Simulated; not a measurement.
# Li2VO2: a test of stability by relaxation and further scans, part 2 of 3

The task, for Li2VO2: relax the cell and break the symmetry and see whether a relaxation comes back.

DFT PBE+U, scalar-relativistic, plane waves, PAW. Earlier steps stand in the parts before.

## Step 4: The reference: the undisturbed cell on the scan's mesh

input.yaml

```yaml
crystal:
  lattice:
    - [3.2044313744, 0.0, 0.0]
    - [-1.6022156872, 2.7751189749, 0.0]
    - [0.0, 0.0, 5.1991379618]
  atoms:
    - { symbol: Li, position: [0.3333333333, 0.6666666667, 0.133335957] }
    - { symbol: Li, position: [0.6666666667, 0.3333333333, 0.866664043] }
    - { symbol: V, position: [0.0, 0.0, 0.5], spin: 2.55 }
    - { symbol: O, position: [0.3333333333, 0.6666666667, 0.7416942057] }
    - { symbol: O, position: [0.6666666667, 0.3333333333, 0.2583057943] }
basis:
  ecutwfc: 420
kpoints:
  mp_grid: { grid: [12, 12, 4] }
hamiltonian:
  xc: pbe
  hubbard: { sites: [{ species: V, l: d, u_eff: 3.25 }] }
scf:
  occupations: { method: gaussian, width: 0.05 }
output:
  forces: true
  stress: true
  eigenvalues: true
  populations: true
  write_density: true
  write_potential: true
  elf: true
  volumetric_format: npy
magnetization:
  spin_polarized: true
```

Run with:

```bash
$ dft run input.yaml --threads 1 --pin off --max-ram 2560MiB --backend cpu --events-out ev --progress --plain --runs-dir out
```

What it wrote:

```text
Warning: RAYON_NUM_THREADS=1 ignored (pool sized by the plan → 1); use --threads N
Li: projections on atomic orbitals take those of the free atom 1s2 2s1, of charge +0.00 (hamiltonian.pseudopotentials.projection_atoms); the dataset's partial waves leave at most 8.9e-11 of an orbital's norm unspanned inside its sphere
V: projections on atomic orbitals take those of the free atom [Ne] 3s2 3p6 3d3 4s2, of charge +0.00 (hamiltonian.pseudopotentials.projection_atoms); the dataset's partial waves leave at most 5.8e-7 of an orbital's norm unspanned inside its sphere
O: projections on atomic orbitals take those of the free atom [He] 2s2 2p4, of charge +0.00 (hamiltonian.pseudopotentials.projection_atoms); the dataset's partial waves leave at most 1.9e-8 of an orbital's norm unspanned inside its sphere
Engine: dft, x86_64-unknown-linux-gnu
Pseudopotentials: kind: paw
Pseudopotential: Li, paw, valence charge 3, recommended cutoff 420 eV (normal), Li.paw
Pseudopotential: V, paw, valence charge 13, recommended cutoff 420 eV (normal), V.paw
Pseudopotential: O, paw, valence charge 6, recommended cutoff 420 eV (normal), O.paw
Functional definition: PBE
  parameter kappa = 0.804
  parameter beta = 0.06672455060314922
  exchange = pbe_x(kappa = kappa, mu = beta*pi^2/3)
  correlation = pbe_c(beta = beta)
Crystal: 5 atoms, lattice volume = 46.234 Å³
Basis set: ecut = 420 eV, 917 PW (Γ), exchange–correlation on 48×48×72 points (8 copies of the dense FFT grid, shifted against one another)
Bands: 22, of which v1, the nominal top of the filled ones, is band 16 counted from 1 (15 counted from 0)
Symmetry: 12 space group operations
Space group: P-3m1 (ITA 164), of the structure as read, at distance tolerance 3.6e-5 Å
Magnetic group: BNS 164.85 (UNI 1315), of the structure as read, at distance tolerance 3.6e-5 Å
k-points: 69 of 576
Non-local potential: Li, projectors of the file, l = 0: 3, l = 1: 2, l = 2: 1
Non-local potential: V, projectors of the file, l = 0: 3, l = 1: 2, l = 2: 3, l = 3: 1
Non-local potential: O, projectors of the file, l = 0: 2, l = 1: 2, l = 2: 1
PAW form: soft (Blöchl's): semilocal exchange-correlation on the pseudo side does not see the compensation charge
PAW one-centre angular grid: Li, 110 points (default); XC on 64 Gauss nodes
PAW one-centre angular grid: V, 590 points (default); XC on 64 Gauss nodes
PAW one-centre angular grid: O, 110 points (default); XC on 64 Gauss nodes
Initial density: superposition of atomic densities (chi_scale 0.1, normalization cell, long waves kept (reshape's long-wave potential 0.08 eV rms))
Starting moments: Σ|m| = 2.55 μB on 1 of 5 sites
Initial wavefunctions: pseudopotential atomic-orbital guess
Functional: x = pbe(κ = 0.804, μ = 0.2195149727645171), c = pbe(β = 0.06672455060314922)
SCF iter   1: F=—  HF=-4459.355942 eV  |F-HF|=—  |Δ(HF+E_count)|=         —  Δρ=1.22e-1 (↑1.22e-1 ↓5.35e-2)  dr2=1.39e1  dr2_m=7.34e-1  M=3.000 μB ∫|m|=3.628 μB  β_m=1.00  ethr=3.10e-3  ⟨swp⟩=4.1  Hψ=11248  notcnv=0
preconditioner: auto → none  [insulator: Δε(μ)=0.700 eV  Ē_g=10.531 eV  σ=0.050 eV  W_gap=1.00  n_scr=10 (ndim 8)  ℏωp=23.8 eV  f_vac=0.000  D(μ)=0.00/eV (n_scr^D=0)  ε∞_Penn≈6.1]
SCF iter   2: F=—  HF=-4458.506257 eV  |F-HF|=—  |Δ(HF+E_count)|=   8.50e-1  Δρ=6.42e-2 (↑6.42e-2 ↓2.76e-2)  dr2=3.21e0  dr2_m=3.77e-1  M=3.000 μB ∫|m|=3.077 μB  β_m=0.30  ethr=3.10e-3  ⟨swp⟩=3.0  Hψ=7658  notcnv=0  defer=170
SCF iter   3: F=—  HF=-4458.428587 eV  |F-HF|=—  |Δ(HF+E_count)|=   7.77e-2  Δρ=2.68e-2 (↑2.68e-2 ↓1.69e-2)  dr2=3.03e-1  dr2_m=9.04e-2  M=3.000 μB ∫|m|=3.121 μB  β_m=0.30  ethr=3.10e-3  ⟨swp⟩=2.8  Hψ=5503  notcnv=0  defer=168
SCF iter   4: F=—  HF=-4458.736221 eV  |F-HF|=—  |Δ(HF+E_count)|=   3.08e-1  Δρ=1.47e-2 (↑1.19e-2 ↓1.47e-2)  dr2=1.00e-1  dr2_m=3.53e-2  M=3.000 μB ∫|m|=3.120 μB  β_m=1.00  ethr=9.78e-4  ⟨swp⟩=2.2  Hψ=5392  notcnv=0  defer=160
SCF iter   5: F=—  HF=-4458.911398 eV  |F-HF|=—  |Δ(HF+E_count)|=   1.75e-1  Δρ=6.67e-3 (↑6.67e-3 ↓1.91e-3)  dr2=2.59e-2  dr2_m=3.84e-3  M=3.000 μB ∫|m|=3.078 μB  β_m=0.30  ethr=3.23e-4  ⟨swp⟩=2.3  Hψ=5597  notcnv=0  defer=165
SCF iter   6: F=—  HF=-4458.981165 eV  |F-HF|=—  |Δ(HF+E_count)|=   6.98e-2  Δρ=2.64e-3 (↑9.11e-4 ↓2.64e-3)  dr2=2.25e-3  dr2_m=1.09e-3  M=3.000 μB ∫|m|=3.073 μB  β_m=1.00  ethr=8.34e-5  ⟨swp⟩=2.4  Hψ=5720  notcnv=0  defer=166
SCF iter   7: F=—  HF=-4459.018562 eV  |F-HF|=—  |Δ(HF+E_count)|=   3.74e-2  Δρ=1.27e-3 (↑1.27e-3 ↓2.94e-4)  dr2=8.06e-4  dr2_m=2.25e-4  M=3.000 μB ∫|m|=3.059 μB  β_m=0.30  ethr=7.27e-6  ⟨swp⟩=2.1  Hψ=5036  notcnv=0  defer=166
SCF iter   8: F=—  HF=-4459.037901 eV  |F-HF|=—  |Δ(HF+E_count)|=   1.93e-2  Δρ=1.13e-3 (↑2.33e-4 ↓1.13e-3)  dr2=6.45e-4  dr2_m=1.65e-4  M=3.000 μB ∫|m|=3.055 μB  β_m=0.30  ethr=2.60e-6  ⟨swp⟩=2.0  Hψ=4517  notcnv=0  defer=166
Mixer restart at iter 8: flushing history
spin-set hold released at iteration 8 (site moments contracting): the magnetisation degrees of freedom join the quasi-Newton model from the next iteration; the mixer history was flushed
SCF iter   9: F=—  HF=-4459.047802 eV  |F-HF|=—  |Δ(HF+E_count)|=   9.90e-3  Δρ=9.88e-4 (↑9.88e-4 ↓5.14e-4)  dr2=1.17e-4  dr2_m=2.34e-4  M=3.000 μB ∫|m|=3.049 μB  β_m=0.64  ethr=2.08e-6  ⟨swp⟩=2.1  Hψ=4242  notcnv=0  defer=166
SCF iter  10: F=—  HF=-4459.061532 eV  |F-HF|=—  |Δ(HF+E_count)|=   1.37e-2  Δρ=2.56e-3 (↑2.51e-3 ↓2.56e-3)  dr2=1.17e-2  dr2_m=1.38e-4  M=3.000 μB ∫|m|=3.040 μB  β_m=0.48  ethr=3.77e-7  ⟨swp⟩=3.0  Hψ=6612  notcnv=0  defer=166
SCF iter  11: F=—  HF=-4459.058966 eV  |F-HF|=—  |Δ(HF+E_count)|=   2.57e-3  Δρ=4.40e-4 (↑4.40e-4 ↓3.37e-4)  dr2=7.03e-6  dr2_m=6.22e-5  M=3.000 μB ∫|m|=3.036 μB  β_m=0.74  ethr=3.77e-7  ⟨swp⟩=2.4  Hψ=6504  notcnv=0  defer=166
SCF iter  12: F=—  HF=-4459.059022 eV  |F-HF|=—  |Δ(HF+E_count)|=   5.56e-5  Δρ=1.67e-4 (↑1.25e-4 ↓1.67e-4)  dr2=1.53e-5  dr2_m=6.80e-6  M=3.000 μB ∫|m|=3.034 μB  β_m=0.72  ethr=2.27e-8  ⟨swp⟩=2.0  Hψ=5090  notcnv=0  defer=166
SCF iter  13: F=—  HF=-4459.059023 eV  |F-HF|=—  |Δ(HF+E_count)|=   9.03e-7  Δρ=8.58e-5 (↑8.58e-5 ↓2.53e-5)  dr2=5.16e-6  dr2_m=5.03e-7  M=3.000 μB ∫|m|=3.034 μB  β_m=0.59  ethr=2.27e-8  ⟨swp⟩=2.0  Hψ=5009  notcnv=0  defer=166
SCF iter  14: F=—  HF=-4459.059021 eV  |F-HF|=—  |Δ(HF+E_count)|=   1.33e-6  Δρ=1.97e-5 (↑1.97e-5 ↓6.20e-6)  dr2=1.53e-7  dr2_m=6.37e-8  M=3.000 μB ∫|m|=3.034 μB  β_m=0.79  ethr=1.66e-8  ⟨swp⟩=2.0  Hψ=3904  notcnv=0  defer=166
SCF iter  15: F=-4459.059021 eV  HF=-4459.059021 eV  |F-HF|=9.84e-9  |Δ(HF+E_count)|=   1.23e-9  Δρ=5.29e-6 (↑5.29e-6 ↓1.70e-6)  dr2=1.22e-8  dr2_m=2.73e-9  M=3.000 μB ∫|m|=3.034 μB  ethr=3.23e-10  ⟨swp⟩=11.4  Hψ=16407  notcnv=0
SCF 1 converged in 15 iterations: F = -4459.059021 eV  dr2 = 1.22e-8
SCF converged after 15 iterations
Magnetization: 3.0000 μB (17.0000 up, 14.0000 down)
Absolute magnetization: 3.0318 μB (∫|ρ↑−ρ↓|, with the PAW one-centre terms)
Spin contamination: 0.0083 ħ² per cell (⟨S²⟩ above its minimum at these occupations)
Per-site moments (μB) at R_I (Å): [(0.003090687620124853, 0.8088524002901426), (0.0030906876201247987, 0.8088524002901426), (2.3221685898912874, 0.9225478217740426), (0.014273077868896025, 0.8088524002901426), (0.014273077868896217, 0.8088524002901426)]
Free energy (F): -4459.059021 eV
Harris-Foulkes:  -4459.059021 eV  (|F-HF|=9.84e-9)
Internal energy: -4459.059021 eV  (E = F + TS)
E sigma→0 (E₀):  -4459.059021 eV
Fermi energy:    10.016405 eV
--- Per-component energies (eV) ---
  E_band       = -371.293679
  E_kinetic    = 732.701384
  E_local      = -2166.795645  (includes V_loc(G=0)·N_el)
  E_nonlocal   = -8.486123
  E_hartree    = 879.194165
  E_xc         = -300.302274
  E_vxc        = -382.313135  (∫ρ·V_xc dr)
  E_hubbard    = 0.960608  (on-site DFT+U / exact-exchange correction)
  E_vhub       = -3.959738  (the Hubbard potential's part of the band-sum identity)
  E_paw        = -1475.636664  (= ΣΔE_a)
  E_vpaw       = -300.829902  (= ΣTr[D̂ρ^β])
  E_aug_tail   = 0.005255  (compensation charges beyond the density's cutoff)
  E_ewald      = -2120.699727
  E_smearing   = -0.000000  (= −TS)
  E_closure    = 0.000000  (closes the sum)
  Σ components = -4459.059021   (vs F -4459.059021, Δ=0.00e0)
--- Forces (eV/Å), atoms counted from 1 ---
  atom   1  Li     0.00000000    -0.00000000    -0.00043061
  atom   2  Li     0.00000000     0.00000000     0.00043061
  atom   3  V     -0.00000000     0.00000000     0.00000000
  atom   4  O      0.00000000     0.00000000     0.00064089
  atom   5  O      0.00000000    -0.00000000    -0.00064089
  max |Σ_I F_I| component: 3.70e-17 eV/Å
--- Stress (GPa, compression-positive) ---
       -0.000608       0.000000       0.000000
       -0.000000      -0.000608       0.000000
        0.000000       0.000000      -0.008932
  P = ⅓ Tr σ = -0.0034 GPa (-0.034 kbar)
--- Band table (eV; the first three rows and the last of 138) ---
  k-point 0 ↑: bands = ["-55.0079", "-36.2798", "-36.1162", "-28.9287", "-28.8471", "-28.8471", "-9.5656", "-8.9039", "2.5352", "5.0319", "5.0319", "6.3680", "6.3680", "6.4482", "7.8494", "7.8494", "8.0990", "11.1751", "12.6023", "12.6023", "14.9584", "16.6309"]
  k-point 1 ↑: bands = ["-55.0075", "-36.2798", "-36.1159", "-28.9286", "-28.8471", "-28.8471", "-9.5287", "-8.9557", "2.8979", "5.0983", "5.0983", "5.7421", "6.2685", "6.2685", "7.8383", "7.8383", "8.2244", "11.8003", "12.6886", "12.6886", "14.3977", "16.3481"]
  k-point 2 ↑: bands = ["-55.0071", "-36.2798", "-36.1157", "-28.9285", "-28.8471", "-28.8471", "-9.4841", "-9.0152", "3.4830", "4.8963", "5.1775", "5.1775", "6.1584", "6.1584", "7.8273", "7.8273", "8.3096", "12.7762", "12.7762", "12.8182", "13.4415", "16.0573"]
  k-point 68 ↓: bands = ["-52.3926", "-36.1819", "-36.1819", "-26.3884", "-26.3884", "-26.3068", "-8.8700", "-8.8700", "4.2512", "4.3363", "4.4473", "4.4473", "5.4793", "5.4793", "13.6339", "13.6339", "14.1193", "14.4270", "14.4270", "14.7278", "17.4024", "17.4024"]
Occupation matrices written to <dir>
--- Löwdin populations: 5 sites ---
  site symbol       q [e]    m [muB]
     0     Li      2.2780     0.0043
     1     Li      2.2780     0.0043
     2      V     12.0070     2.9533
     3      O      7.0971     0.0086
     4      O      7.0971     0.0086
  spilling = 0.007832 (of n_electrons = 31.000000)
```

Run time: 37 s. Hardware: 1 thread of Intel Xeon at 2.50GHz (Skylake/Cascade Lake), shared host; peak memory 0.48 GiB.

Site by site:

```
atom  moment in the atom's sphere (μB)  Löwdin electrons
 Li1                              0.00              2.28
 Li2                              0.00              2.28
  V3                              2.32             12.01
  O4                              0.01              7.10
  O5                              0.01              7.10
```

The Löwdin counts miss 0.24 of the 31 electrons, which the atomic orbitals do not span, so they are no charges.

Density in a lattice plane of the grid's cell (edges 3.20 and 5.20 Å, at 0.333 of the third edge), which holds Li and O.

Values in e/Å³, 12 rows by 8 columns:
```
0.09 0.11 0.11 0.09 0.53 4.19 2.77 0.16
0.19 0.28 0.26 0.16 0.76 5.65 3.80 0.24
0.28 0.46 0.42 0.23 0.14 0.41 0.28 0.14
0.26 0.40 0.37 0.21 0.11 0.07 0.08 0.13
0.24 0.33 0.31 0.19 0.11 0.08 0.09 0.13
0.30 0.57 0.45 0.21 0.15 0.15 0.15 0.16
0.24 0.36 0.30 0.23 0.41 0.69 0.61 0.32
0.26 0.16 0.17 0.39 1.54 3.94 3.24 0.93
0.27 0.11 0.14 0.48 2.61 6.70 5.65 1.42
0.19 0.08 0.10 0.30 1.20 3.04 2.48 0.74
0.09 0.05 0.06 0.12 0.29 0.50 0.44 0.22
0.06 0.05 0.05 0.06 0.10 0.17 0.14 0.08
```
Columns run along the first of these edges and rows up along the second, over one cell in 8 and 12 even steps from the bottom left corner. Atoms in the plane (fractional): Li at (0.67, 0.87), O at (0.67, 0.26).

ELF in the same plane.

Values, 12 rows by 8 columns:
```
0.12 0.33 0.29 0.07 0.20 0.91 0.76 0.04
0.35 0.58 0.54 0.21 0.23 0.94 0.81 0.05
0.48 0.64 0.60 0.36 0.05 0.15 0.09 0.09
0.29 0.39 0.38 0.26 0.11 0.04 0.05 0.15
0.11 0.07 0.08 0.12 0.10 0.08 0.08 0.12
0.15 0.27 0.23 0.11 0.12 0.19 0.17 0.10
0.10 0.28 0.19 0.14 0.50 0.70 0.67 0.36
0.29 0.12 0.13 0.48 0.80 0.72 0.77 0.77
0.47 0.09 0.15 0.64 0.80 0.43 0.59 0.81
0.36 0.04 0.09 0.53 0.81 0.79 0.81 0.77
0.13 0.02 0.04 0.26 0.61 0.72 0.71 0.53
0.04 0.05 0.05 0.05 0.03 0.00 0.01 0.04
```
Columns run along the first of these edges and rows up along the second, over one cell in 8 and 12 even steps from the bottom left corner. Atoms in the plane (fractional): Li at (0.67, 0.87), O at (0.67, 0.26).

Both are smooth fields of the valence electrons: close to the nuclei they are not physical.

Spin density (up less down) in a lattice plane of the grid's cell (edges 3.20 and 5.20 Å, at 0.333 of the third edge), which holds Li and O.

Ten even steps from ' ' (-0.02 e/Å³) to '@' (0.25 e/Å³):
```
                            
                            
                            
                            
............              ..
............................
............................
::::....::::::::........::::
====--======--::........::--
++##@@%%**==--::........::--
==##@@@@**--::....    ....::
::++****==::....        ....
..------::....            ..
....::::....              ..
..........    ....::....    
  ......      ..::--::..    
              ..........    
                ........    
                            
                            
```
Columns run along the first of these edges and rows up along the second, over one cell in 14 and 20 even steps from the bottom left corner. Atoms in the plane (fractional): Li at (0.67, 0.87), O at (0.67, 0.26).

Maxima of ELF outside the ion cores: 0.84 in the shell around O, 0.7 Å from O.

The reference gives a free energy of -4459.0590 eV, pressure 0.00 GPa, largest force 0.001 eV/Å and gap on the mesh 2.32 eV.

## Step 5: The same system, input altered

input.yaml, as its differences from that of step 4:

```diff
@@ -18,14 +18,12 @@
   hubbard: { sites: [{ species: V, l: d, u_eff: 3.25 }] }
+  pseudopotentials: { kind: nc }
 scf:
   occupations: { method: gaussian, width: 0.05 }
+  max_iter: 50
 output:
   forces: true
+  eigenvalues: true
   stress: true
-  eigenvalues: true
-  populations: true
-  write_density: true
-  write_potential: true
-  elf: true
-  volumetric_format: npy
 magnetization:
   spin_polarized: true
+  spin_orbit: true
```

Run with:

```bash
$ dft run input.yaml --threads 1 --pin off --max-ram 2560MiB --backend cpu --events-out ev --progress --plain --runs-dir out
```

What it wrote:

```text
Error: 2 input errors — fix all and re-run
  1. inconsistent input (magnetization.spin_orbit, magnetization.noncollinear): true requires noncollinear: true — spin–orbit coupling acts on 2-spinor wavefunctions; set both flags
  2. inconsistent input (magnetization.spin_orbit, hamiltonian.pseudopotentials.kind): true requires a fully-relativistic hamiltonian.pseudopotentials.kind (nc_fr or paw_fr), or kind: all_electron without datasets and paw, which then solves Dirac's equation on LAPW. paw_fr resolves this project's PAW files (source: dft) by j as it reads them
```

Wall time 0.05 s (1 thread of Intel Xeon at 2.50GHz (Skylake/Cascade Lake), shared host); peak memory 0.038 GiB.

## Step 6: What went wrong

The program refused the input before any cycle. It says: «2 input errors — fix all and re-run 1. inconsistent input (magnetization.spin_orbit, magnetization.noncollinear): true requires noncollinear: true — spin–orbit coupling acts on 2-spinor wavefunctions; set both flags»

Look at the input: magnetization.spin_orbit is true. Spin-orbit coupling was asked of a set-up that can't carry it.

What to do: delete magnetization.spin_orbit (the default then holds).

## Step 7: Breaking the symmetry

Cell sheared at random, sigma 0.01, atoms nudged by 0.01 Å. Displacements in the unstrained cell, with the mean shift removed:

```
atom  ux (Å)  uy (Å)  uz (Å)
 Li1  -0.016  -0.002   0.007
 Li2   0.011   0.013  -0.020
  V3  -0.008  -0.018   0.014
  O4   0.010   0.008  -0.002
  O5   0.003  -0.002   0.001
```

Strain (xx, yy, zz, yz, xz, xy; engineering shear): (-0.0010, -0.0046, 0.0056, 0.0004, 0.0118, -0.0098).

(Part 2 of 3 ends here.)
